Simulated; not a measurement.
A first try at a check of forces and pressure against finite differences of CaMg (distorted cell), using the Python package of the program (0.2.0).

The cells in order, each with its output:

In [1]:
```python
import dft
import numpy as np
```

In [2]:
```python
VECTORS = np.array([
    [3.62246, 0.01579, -0.02372],
    [-1.79756, 3.18049, 0.02052],
    [-0.03636, 0.01533, 5.71857],
])
SITES = [
    ('Ca', [0.99787, 0.00542, 0.49811]),
    ('Mg', [0.67071, 0.33573, 0.00378]),
]
```

In [3]:
```python
def make_crystal(cell):
    crystal = dft.Crystal(lattice=dft.Lattice.of(cell))
    for symbol, position in SITES:
        crystal = crystal.atom(symbol, position)
    return crystal
```

In [4]:
```python
def solve(crystal):
    return (
        crystal.calculation()
        .occupations('cold', width=5.0)
        .functional('r2scan', dispersion='d3bj')
        .scf(max_iterations=55)
        .basis(650, xc_grid=2)
        .kpoints(6, 6, 4)
        .scf(tolerance=1e-09)
        .forces()
        .stress()
        .run(threads=1)
    ).report
```

In [5]:
```python
centre = solve(make_crystal(VECTORS))
start = make_crystal(VECTORS)
print(f'force on atom 1 along y: analytic {centre["forces_ev_ang"][1][1]:.4f} eV/A')
for h in (0.004, 0.016):
    shift = np.eye(3)[1] * h @ np.linalg.inv(VECTORS)
    plus, minus = (solve(start.move(1, to=np.array(SITES[1][1]) + sign * shift))['lagrangian_ev'] for sign in (1, -1))
    print(f'  step {h} A: numerical {-(plus - minus) / (2 * h):.4f} eV/A')
volume = abs(np.linalg.det(VECTORS))
larger, smaller = (solve(make_crystal(VECTORS * (1 + sign * 0.005) ** (1 / 3)))['lagrangian_ev'] for sign in (1, -1))
numerical = -(larger - smaller) / (0.01 * volume) * 160.21766
print(f'pressure: analytic {np.trace(centre["stress_gpa"]) / 3:.3f}, numerical {numerical:.3f} GPa')
```
```text
DeckWarning: the engine holds no damping parameters fitted to this dispersion correction and functional, so the run takes those fitted to r2scan beside the three-body term, which d3bj leaves out (hamiltonian.dispersion, under Limitations)
DeckWarning: output.stress: scf.convergence.dr2_threshold = 1e-9 eV is looser than the 2e-10 eV advised for a printed stress (1e-10 eV for each atom of the cell: 2). What an SCF threshold leaves in a stress goes as its square root, and in the free energy as the threshold itself, and one threshold admits the most on a small cell: of the crystals measured, under no hybrid functional and no lock of [...]
force on atom 1 along y: analytic 0.0217 eV/A
  step 0.004 A: numerical 0.0217 eV/A
  step 0.016 A: numerical 0.0216 eV/A
pressure: analytic 3.068, numerical 3.068 GPa
```

No error stopped it. What is wrong with the input all the same?

The fault: the smearing width is far too large. Mended:

```diff
--- before
+++ after
@@
         crystal.calculation()
-        .occupations('cold', width=5.0)
+        .occupations(dft.OccupationsMethod.COLD, width=0.05)
         .functional('r2scan', dispersion='d3bj')
```

Notebook, run cell by cell (the value of a cell's last expression is shown):

(earlier cells as before)

In [4]:
```python
def solve(crystal):
    return (
        crystal.calculation()
        .occupations(dft.OccupationsMethod.COLD, width=0.05)
        .functional('r2scan', dispersion='d3bj')
        .scf(max_iterations=55)
        .basis(650, xc_grid=2)
        .kpoints(6, 6, 4)
        .scf(tolerance=1e-09)
        .forces()
        .stress()
        .run(threads=1)
    ).report
```

In [5]:
```python
centre = solve(make_crystal(VECTORS))
start = make_crystal(VECTORS)
print(f'force on atom 1 along y: analytic {centre["forces_ev_ang"][1][1]:.4f} eV/A')
for h in (0.004, 0.016):
    shift = np.eye(3)[1] * h @ np.linalg.inv(VECTORS)
    plus, minus = (solve(start.move(1, to=np.array(SITES[1][1]) + sign * shift))['lagrangian_ev'] for sign in (1, -1))
    print(f'  step {h} A: numerical {-(plus - minus) / (2 * h):.4f} eV/A')
volume = abs(np.linalg.det(VECTORS))
larger, smaller = (solve(make_crystal(VECTORS * (1 + sign * 0.005) ** (1 / 3)))['lagrangian_ev'] for sign in (1, -1))
numerical = -(larger - smaller) / (0.01 * volume) * 160.21766
print(f'pressure: analytic {np.trace(centre["stress_gpa"]) / 3:.3f}, numerical {numerical:.3f} GPa')
```
```text
DeckWarning: the engine holds no damping parameters fitted to this dispersion correction and functional, so the run takes those fitted to r2scan beside the three-body term, which d3bj leaves out (hamiltonian.dispersion, under Limitations)
DeckWarning: output.stress: scf.convergence.dr2_threshold = 1e-9 eV is looser than the 2e-10 eV advised for a printed stress (1e-10 eV for each atom of the cell: 2). What an SCF threshold leaves in a stress goes as its square root, and in the free energy as the threshold itself, and one threshold admits the most on a [...]
force on atom 1 along y: analytic 0.0361 eV/A
  step 0.004 A: numerical 0.0361 eV/A
  step 0.016 A: numerical 0.0361 eV/A
pressure: analytic -0.759, numerical -0.758 GPa
```

Notes:
- Dispersion corrections can be off by several per cent in the lattices of metals, and by several GPa in the pressure at a fixed cell.
- For a metal this k-point mesh is coarse: on a finer one energies can move by several to tens of meV an atom and pressures by half a GPa or more, differences at one mesh by less.
- Pressure is positive in compression.
- The cell is a database structure, distorted on purpose.
- Warnings are shown shortened and without file and line.
- The central difference errs as the square of the step, so the shorter step is the fairer test; what remains comes from the finite grid and the SCF threshold.
- Hardware and time: 2.4 min on 1 thread of Arm Neoverse V2, with other jobs on the host, peak memory 0.53 GiB.
